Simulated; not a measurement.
Program: an electronic-structure code.

Input file:

```yaml
accuracy: low
crystal:
  lattice:
    - [0.0, 6.64479, 6.64479]
    - [6.64479, 0.0, 6.64479]
    - [6.64479, 6.64479, 0.0]
  atoms:
    - { symbol: Rb, position: [0.0, 0.0, 0.0] }
    - { symbol: Cl, position: [0.25, 0.25, 0.25] }
    - { symbol: Rb, position: [0.0, 0.0, 0.5] }
    - { symbol: Cl, position: [0.25, 0.25, 0.75] }
    - { symbol: Cl, position: [0.25, 0.75, 0.25] }
    - { symbol: Rb, position: [0.0, 0.5, 0.5] }
    - { symbol: Cl, position: [0.25, 0.75, 0.75] }
    - { symbol: Rb, position: [0.5, 0.0, 0.0] }
    - { symbol: Cl, position: [0.75, 0.25, 0.25] }
    - { symbol: Rb, position: [0.5, 0.0, 0.5] }
    - { symbol: Cl, position: [0.75, 0.25, 0.75] }
    - { symbol: Rb, position: [0.5, 0.5, 0.0] }
    - { symbol: Cl, position: [0.75, 0.75, 0.25] }
    - { symbol: Rb, position: [0.5, 0.5, 0.5] }
    - { symbol: Cl, position: [0.75, 0.75, 0.75] }
basis:
  ecutwfc: 500.0
kpoints:
  mp_grid: { grid: [1, 1, 1] }
hamiltonian:
  xc: r2scan
scf:
  occupations: { method: fermi_dirac, width: 0.05 }
  lower_state_search: "off"
md:
  timestep: 2
  n_steps: 400
  ensemble: npt_langevin
  temperature: 900.0
  initial_velocities: maxwell_boltzmann
  seed: 936369
  friction: 0.02
  pressure: 10.0
  fix_cell: [angles]
```

Run as:

```bash
$ dft run input.yaml --threads 2 --pin off --max-ram 5120MiB --backend cpu --events-out ev --progress --plain --runs-dir out
```

Task: What happens?

Result: The input was rejected before any iteration.

```
Error: invalid value for `md.fix_cell`: [angles] moves the lengths of a cell of three orthogonal vectors, or of a hexagonal pair and its axis, to one part in 10,000 — type the conventional cell (crystal.reduce_to_primitive: false), its vectors to more digits where they are rounded, or move the angles too (md.fix_cell: [])
```

Run time: the r2SCAN dynamics run behind this (15 atoms in its input) lasted 0.18 s of wall time on 2 threads of Intel Xeon Platinum 8488C (Sapphire Rapids), with a peak memory of 0.12 GiB. The host was shared, and the program was a development build.
